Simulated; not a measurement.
**BrHInS radical: a spread of methods and bases**

How do the results and run time of BrHInS radical respond when the settings are drawn wide?

The runs use an electronic-structure code, Gaussian basis; the settings change from run to run.

## 1. The molecule

An earlier PBE0-D4 in a triple-zeta def2 set relaxation fixed the geometry. In takes a core potential in def2 sets; no spin-orbit term is included.

SMILES `[SH][In][Br]`, 4 atoms, charge 0, spin multiplicity 2.

Atoms are counted from 1 here; the program's logs count them from 0.

Bond lengths: S1–In2 2.430 Å, S1–H4 1.344 Å, In2–Br3 2.505 Å. Angles: In2–S1–H4 92.9°, S1–In2–Br3 116.5°.

## 2. B2GP-PLYP/ANO-RCC-VTZP

Options: multiplicity 4, high accuracy.

Contents of in.yaml:

```yaml
crystal:
  periodic: [false, false, false]
  atoms:
    - {symbol: S, position_ang: [-1.137354, -0.834485, 0.480629]}
    - {symbol: In, position_ang: [0.480249, 0.729583, -0.437097]}
    - {symbol: Br, position_ang: [2.897190, 0.144640, -0.132771]}
    - {symbol: H, position_ang: [-2.184485, -0.100037, 0.068940]}
basis:
  gaussian: {orbitals: ANO-RCC-VTZP}
magnetization: {spin_polarized: true, initial_magnetization: 3}
hamiltonian: {xc: {name: B2GP-PLYP}}
accuracy: high
```

Command:

```bash
$ dft run in.yaml --threads 4 --pin off --events-out ev --progress --plain --max-ram 10444MiB
```

Output:

```text
Functional definition: B2GP-PLYP
  name "B2GP-PLYP"
  cite "Karton, Tarnopolsky, Lamère, Schatz & Martin, J. Phys. Chem. A 112, 12868 (2008) doi:10.1021/jp801805p"
  cite "Becke, Phys. Rev. A 38, 3098 (1988) doi:10.1103/PhysRevA.38.3098"
  cite "Lee, Yang & Parr, Phys. Rev. B 37, 785 (1988) doi:10.1103/PhysRevB.37.785"
  parameter a = 0.65
  parameter c = 0.36
  exchange = (1 - a)*b88_x + a*exact_x
  correlation = (1 - c)*lyp_c + c*(mp2_os + mp2_ss)
2729 factors; integrals over basis functions are off by at most 4.8e-9 eV
mean field evaluation 1: about -241775.5991 eV, gradient 9.9e0 eV
mean field evaluation 2: about -241775.6950 eV, gradient 1.0e1 eV
mean field evaluation 4: about -241776.8317 eV, gradient 2.6e0 eV
mean field evaluation 8: about -241777.0016 eV, gradient 2.3e-1 eV
mean field evaluation 16: about -241777.0029 eV, gradient 7.3e-4 eV
mean field evaluation 32: about -241777.0029 eV, gradient 9.3e-7 eV
mean field -241777.00286987 eV, -8885.1409731291 hartree, gradient 5.6e-8 eV, S^2 3.763842; 4 other end points of the search recorded, 0 dependent functions left out
32 core orbitals not correlated: weight in the atoms' cores, before any rotation towards them, 1.000 or more for the frozen orbitals, at most 0.000 for the correlated occupied ones
reference -241777.00288815 eV, -8885.1409738010 hartree; 20, 17 occupied and 107, 110 virtual orbitals, 2729 factors
second order -25.34737424 eV of doubles, -0.00000000 eV of singles
Total energy: -241786.12794288 eV, -8885.4763133769 hartree
Relativity: scalar
```

It took 65 s on 4 threads of Arm Neoverse V1, shared host; peak memory 1.3 GiB.

⟨S²⟩ 3.764.

## 3. BLYP/STO-3G

Options: charge +1, multiplicity 1, D3(BJ) dispersion.

Edit in.yaml of step 2 so:

```diff
@@ -8,5 +8,4 @@
 basis:
-  gaussian: {orbitals: ANO-RCC-VTZP}
-magnetization: {spin_polarized: true, initial_magnetization: 3}
-hamiltonian: {xc: {name: B2GP-PLYP}}
-accuracy: high
+  gaussian: {orbitals: STO-3G}
+total_charge: 1
+hamiltonian: {xc: {name: BLYP}, dispersion: d3bj}
```

Same command.

Output:

```text
Functional definition: BLYP
  name "BLYP"
  cite "Becke, Phys. Rev. A 38, 3098 (1988) doi:10.1103/PhysRevA.38.3098"
  cite "Lee, Yang & Parr, Phys. Rev. B 37, 785 (1988) doi:10.1103/PhysRevB.37.785"
  parameter beta = 0.0042
  parameter a = 0.04918
  parameter b = 0.132
  parameter c = 0.2533
  parameter d = 0.349
  exchange = b88_x(beta = beta)
  correlation = lyp_c(a = a, b = b, c = c, d = d)
650 factors; integrals over basis functions are off by at most 2.6e-5 eV
mean field evaluation 1: about -234676.2799 eV, gradient 5.7e1 eV
mean field evaluation 2: about -234608.6282 eV, gradient 9.9e1 eV
mean field evaluation 4: about -234692.7163 eV, gradient 8.3e0 eV
mean field evaluation 8: about -234693.0555 eV, gradient 2.8e-1 eV
mean field evaluation 16: about -234693.0506 eV, gradient 9.6e-6 eV
mean field -234693.05057547 eV, -8624.8105279852 hartree, gradient 9.6e-6 eV, S^2 0.000000; 1 other end points of the search recorded, 0 dependent functions left out
reference -234693.05080226 eV, -8624.8105363197 hartree; 50, 50 occupied and 5, 5 virtual orbitals, 650 factors
Total energy: -234693.30752456 eV, -8624.8199706902 hartree
```

It took 0.55 s on 4 threads of Arm Neoverse V1, shared host.

## 4. B97/STO-3G

This run has multiplicity 4, a point charge of -1.00 e beside it, the search for lower states set to light.

Edit in.yaml of step 3 so:

```diff
@@ -8,4 +8,6 @@
 basis:
-  gaussian: {orbitals: STO-3G}
-total_charge: 1
-hamiltonian: {xc: {name: BLYP}, dispersion: d3bj}
+  gaussian: {orbitals: STO-3G, point_charges: [{charge: -1.00, position_ang: [7.409, 0.524, 0.806]}]}
+magnetization: {spin_polarized: true, initial_magnetization: 3}
+hamiltonian: {xc: {name: B97}}
+scf: {lower_state_search: light}
+output: {forces: true}
```

The command is unchanged.

Output, shortened:

```text
Functional definition: B97
  name "B97"
  cite "Becke, J. Chem. Phys. 107, 8554 (1997) doi:10.1063/1.475007"
[...]
      + integral(e_c_pw_opposite_spin*poly(b97_u_opposite, cos0, cos1, cos2))
650 factors; integrals over basis functions are off by at most 2.6e-5 eV
[...]
mean field -234694.09121208 eV, -8624.8487706751 hartree, gradient 1.9e-7 eV, S^2 3.750854; 7 other end points of the search recorded, 0 dependent functions left out
[...]
reference -234694.09122854 eV, -8624.8487712803 hartree; 52, 49 occupied and 3, 6 virtual orbitals, 650 factors
Total energy: -234694.09122854 eV, -8624.8487712803 hartree
Atom 0 at    -1.137354    -0.834485     0.480629 Å, force     0.774925    -0.292928     0.178976 eV/Å
Atom 1 at     0.480249     0.729583    -0.437097 Å, force     0.482925    -0.156874     0.095807 eV/Å
Atom 2 at     2.897190     0.144640    -0.132771 Å, force    -0.712516     0.083520    -0.060965 eV/Å
Atom 3 at    -2.184485    -0.100037     0.068940 Å, force    -0.563014     0.369561    -0.224084 eV/Å
Dipole moment:    -0.263689    -0.089737     0.069170 e Å
```

Wall time 6.5 s (4 threads of Arm Neoverse V1, shared host); peak memory 0.34 GiB.

Largest force 0.848 eV/Å, dipole 1.38 D, ⟨S²⟩ 3.751.

## 5. SVWN5/def2-mTZVPP

Options: charge +1, multiplicity 1, high accuracy.

Contents of in.yaml:

```yaml
crystal:
  periodic: [false, false, false]
  atoms:
    - {symbol: S, position_ang: [-1.137354, -0.834485, 0.480629]}
    - {symbol: In, position_ang: [0.480249, 0.729583, -0.437097]}
    - {symbol: Br, position_ang: [2.897190, 0.144640, -0.132771]}
    - {symbol: H, position_ang: [-2.184485, -0.100037, 0.068940]}
basis:
  gaussian: {orbitals: def2-mTZVPP}
total_charge: 1
hamiltonian: {xc: {name: SVWN5}}
accuracy: high
output: {forces: true}
```

The command is unchanged.

Output, shortened:

```text
Functional definition: SVWN5
  name "SVWN5"
  cite "Dirac, Proc. Camb. Phil. Soc. 26, 376 (1930) doi:10.1017/S0305004100016108"
  cite "Slater, Phys. Rev. 81, 385 (1951) doi:10.1103/PhysRev.81.385"
  cite "Vosko, Wilk & Nusair, Can. J. Phys. 58, 1200 (1980) doi:10.1139/p80-159"
[...]
1954 factors; integrals over basis functions are off by at most 4.2e-9 eV
[...]
mean field -85923.39750572 eV, -3157.6266173647 hartree, gradient 2.8e-8 eV, S^2 0.000000; 3 other end points of the search recorded, 0 dependent functions left out
[...]
reference -85923.39750881 eV, -3157.6266174783 hartree; 36, 36 occupied and 68, 68 virtual orbitals, 1954 factors
Total energy: -85923.39750881 eV, -3157.6266174783 hartree
Atom 0 at    -1.137354    -0.834485     0.480629 Å, force     0.859869     0.749073    -0.439210 eV/Å
Atom 1 at     0.480249     0.729583    -0.437097 Å, force     0.887079    -1.599973     0.906345 eV/Å
Atom 2 at     2.897190     0.144640    -0.132771 Å, force    -1.086591     0.652869    -0.360310 eV/Å
Atom 3 at    -2.184485    -0.100037     0.068940 Å, force    -0.660358     0.198030    -0.106825 eV/Å
Dipole moment:    -0.899882     0.344079    -0.186411 e Å
```

Run time: 2.9 s. Hardware: 4 threads of Arm Neoverse V1, shared host; peak memory 0.25 GiB.

Largest force 2.042 eV/Å.

## 6. B2GP-PLYP/def2-SVPD

Set apart from the defaults: charge +1, multiplicity 1, coordinates scaled by 0.96, the search for lower states set to light.

Contents of in.yaml:

```yaml
crystal:
  periodic: [false, false, false]
  atoms:
    - {symbol: S, position_ang: [-1.091860, -0.801106, 0.461404]}
    - {symbol: In, position_ang: [0.461039, 0.700400, -0.419613]}
    - {symbol: Br, position_ang: [2.781302, 0.138854, -0.127461]}
    - {symbol: H, position_ang: [-2.097105, -0.096035, 0.066182]}
basis:
  gaussian: {orbitals: def2-SVPD}
total_charge: 1
hamiltonian: {xc: {name: B2GP-PLYP}}
scf: {lower_state_search: light}
output: {forces: true}
```

The command is unchanged.

Output, shortened:

```text
Functional definition: B2GP-PLYP
  name "B2GP-PLYP"
  cite "Karton, Tarnopolsky, Lamère, Schatz & Martin, J. Phys. Chem. A 112, 12868 (2008) doi:10.1021/jp801805p"
  cite "Becke, Phys. Rev. A 38, 3098 (1988) doi:10.1103/PhysRevA.38.3098"
  cite "Lee, Yang & Parr, Phys. Rev. B 37, 785 (1988) doi:10.1103/PhysRevB.37.785"
[...]
1147 factors; integrals over basis functions are off by at most 2.6e-4 eV
[...]
mean field -86019.49617681 eV, -3161.1581783891 hartree, gradient 3.4e-6 eV, S^2 0.000000; 0 other end points of the search recorded, 0 dependent functions left out
18 core orbitals not correlated: weight in the atoms' cores, before any rotation towards them, 1.000 or more for the frozen orbitals, at most 0.000 for the correlated occupied ones
reference -86019.49630570 eV, -3161.1581831258 hartree; 18, 18 occupied and 72, 72 virtual orbitals, 1147 factors
second order -14.09501561 eV of doubles, -0.00000000 eV of singles
[...]
Total energy: -86024.57051132 eV, -3161.3446567429 hartree
Atom 0 at    -1.091860    -0.801106     0.461404 Å, force     0.749915    -0.783337     0.444627 eV/Å
Atom 1 at     0.461039     0.700400    -0.419613 Å, force     0.592108    -0.481287     0.268764 eV/Å
Atom 2 at     2.781302     0.138854    -0.127461 Å, force     0.474546     0.424923    -0.249600 eV/Å
Atom 3 at    -2.097105    -0.096035     0.066182 Å, force    -1.816568     0.839700    -0.463791 eV/Å
Dipole moment:    -0.882345     0.494347    -0.272757 e Å
```

Run time: 4.4 s. Hardware: 4 threads of Arm Neoverse V1, shared host; peak memory 0.29 GiB.

Largest force 2.054 eV/Å.

## 7. B2PLYP/x2c-TZVPPall

Options: charge -1, multiplicity 1.

Contents of in.yaml:

```yaml
crystal:
  periodic: [false, false, false]
  atoms:
    - {symbol: S, position_ang: [-1.137354, -0.834485, 0.480629]}
    - {symbol: In, position_ang: [0.480249, 0.729583, -0.437097]}
    - {symbol: Br, position_ang: [2.897190, 0.144640, -0.132771]}
    - {symbol: H, position_ang: [-2.184485, -0.100037, 0.068940]}
basis:
  gaussian: {orbitals: x2c-TZVPPall}
total_charge: -1
hamiltonian: {xc: {name: B2PLYP}}
```

The command is unchanged.

Output, shortened:

```text
Functional definition: B2PLYP
  name "B2PLYP"
  cite "Grimme, J. Chem. Phys. 124, 034108 (2006) doi:10.1063/1.2148954"
  cite "Becke, Phys. Rev. A 38, 3098 (1988) doi:10.1103/PhysRevA.38.3098"
  cite "Lee, Yang & Parr, Phys. Rev. B 37, 785 (1988) doi:10.1103/PhysRevB.37.785"
[...]
1241 factors; integrals over basis functions are off by at most 9.1e-4 eV
[...]
mean field -241800.49032832 eV, -8886.0041213069 hartree, gradient 7.0e-6 eV, S^2 0.000000; 0 other end points of the search recorded, 0 dependent functions left out
32 core orbitals not correlated: weight in the atoms' cores, before any rotation towards them, 1.000 or more for the frozen orbitals, at most 0.000 for the correlated occupied ones
reference -241800.49047099 eV, -8886.0041265498 hartree; 19, 19 occupied and 113, 113 virtual orbitals, 1241 factors
second order -25.19886663 eV of doubles, -0.00000000 eV of singles
Total energy: -241807.29416498 eV, -8886.2541576922 hartree
Relativity: scalar
```

Run time: 4 s. Hardware: 4 threads of Arm Neoverse V1, shared host; peak memory 0.45 GiB.

## 8. MP2/def2-TZVP

Options: coordinates scaled by 1.12, relativity set to none.

Contents of in.yaml:

```yaml
crystal:
  periodic: [false, false, false]
  atoms:
    - {symbol: S, position_ang: [-1.273837, -0.934623, 0.538305]}
    - {symbol: In, position_ang: [0.537879, 0.817133, -0.489549]}
    - {symbol: Br, position_ang: [3.244852, 0.161996, -0.148704]}
    - {symbol: H, position_ang: [-2.446623, -0.112041, 0.077212]}
basis:
  gaussian: {orbitals: def2-TZVP}
magnetization: {spin_polarized: true, initial_magnetization: 1}
hamiltonian: {xc: {name: HF}, pseudopotentials: {relativity: none}}
correlation: {method: mp2}
```

The command is unchanged.

Output, shortened:

```text
Functional definition: HF
  name "HF"
  cite "Fock, Z. Phys. 61, 126 (1930) doi:10.1007/BF01340294"
  parent pbe
[...]
1081 factors; integrals over basis functions are off by at most 8.7e-4 eV
[...]
mean field -85982.89225802 eV, -3159.8130091848 hartree, gradient 2.5e-6 eV, S^2 0.823674; 4 other end points of the search recorded, 0 dependent functions left out
18 core orbitals not correlated: weight in the atoms' cores, before any rotation towards them, 1.000 or more for the frozen orbitals, at most 0.000 for the correlated occupied ones
reference -85982.89225802 eV, -3159.8130091848 hartree; 19, 18 occupied and 104, 105 virtual orbitals, 1081 factors
second order -18.94745191 eV of doubles, -0.00000000 eV of singles
Total energy: -86001.83970994 eV, -3160.5093151995 hartree
```

Run time: 4.4 s. Hardware: 4 threads of Arm Neoverse V1, shared host; peak memory 0.42 GiB.

⟨S²⟩ 0.824.

## 9. wPBEh/x2c-TZVPPall

Options: coordinates scaled by 0.92.

Contents of in.yaml:

```yaml
crystal:
  periodic: [false, false, false]
  atoms:
    - {symbol: S, position_ang: [-1.046366, -0.767726, 0.442179]}
    - {symbol: In, position_ang: [0.441829, 0.671216, -0.402130]}
    - {symbol: Br, position_ang: [2.665414, 0.133068, -0.122150]}
    - {symbol: H, position_ang: [-2.009726, -0.092034, 0.063424]}
basis:
  gaussian: {orbitals: x2c-TZVPPall}
magnetization: {spin_polarized: true, initial_magnetization: 1}
hamiltonian: {xc: {name: wPBEh}}
```

The command is unchanged.

Output, shortened:

```text
Functional definition: wPBEh
  name "wPBEh"
  cite "Heyd, Scuseria & Ernzerhof, J. Chem. Phys. 118, 8207 (2003) doi:10.1063/1.1564060"
  cite "Krukau, Vydrov, Izmaylov & Scuseria, J. Chem. Phys. 125, 224106 (2006) doi:10.1063/1.2404663"
  cite "Heyd & Scuseria, J. Chem. Phys. 120, 7274 (2004) doi:10.1063/1.1668634"
  cite "Ernzerhof & Perdew, J. Chem. Phys. 109, 3313 (1998) doi:10.1063/1.476928"
  cite "Perdew, Burke & Ernzerhof, Phys. Rev. Lett. 77, 3865 (1996) doi:10.1103/PhysRevLett.77.3865"
  parent pbe
[...]
1243 factors; integrals over basis functions are off by at most 7.7e-4 eV
66 factors; integrals over basis functions are off by at most 1.8e-6 eV
[...]
mean field -241812.69130021 eV, -8886.4524987535 hartree, gradient 1.8e-5 eV, S^2 0.753201; 0 other end points of the search recorded, 0 dependent functions left out
reference -241812.69133440 eV, -8886.4525000099 hartree; 51, 50 occupied and 113, 114 virtual orbitals, 1243 factors
Total energy: -241812.69133440 eV, -8886.4525000099 hartree
Relativity: scalar
```

It took 5.5 s on 4 threads of Arm Neoverse V1, shared host; peak memory 0.73 GiB.

⟨S²⟩ 0.753.

## 10. All runs side by side

```tsv
level	charge	multiplicity	geometry	functions	energy (eV)	time
B2GP-PLYP/ANO-RCC-VTZP	0	4	relaxed	159	-241786.128	65 s
BLYP/STO-3G	1	1	relaxed	55	-234693.308	0.55 s
B97/STO-3G	0	4	relaxed, point charge	55	-234694.091	6.5 s
SVWN5/def2-mTZVPP	1	1	relaxed	104	-85923.398	2.9 s
B2GP-PLYP/def2-SVPD	1	1	scaled	108	-86024.571	4.4 s
B2PLYP/x2c-TZVPPall	-1	1	relaxed	164	-241807.294	4 s
MP2/def2-TZVP	0	2	scaled	141	-86001.840	4.4 s
wPBEh/x2c-TZVPPall	0	2	scaled	164	-241812.691	5.5 s
```

## 11. Results

| quantity | value |
| --- | --- |
| runs | 8 |
| quickest | BLYP/STO-3G, 0.55 s |
| slowest | B2GP-PLYP/ANO-RCC-VTZP, 65 s |

In words: The runs differ in state or geometry as well as level, so their energies can't be set against each other. Run time spans a factor of 118, from BLYP/STO-3G to B2GP-PLYP/ANO-RCC-VTZP. The jobs differ in tasks and options as well as level.
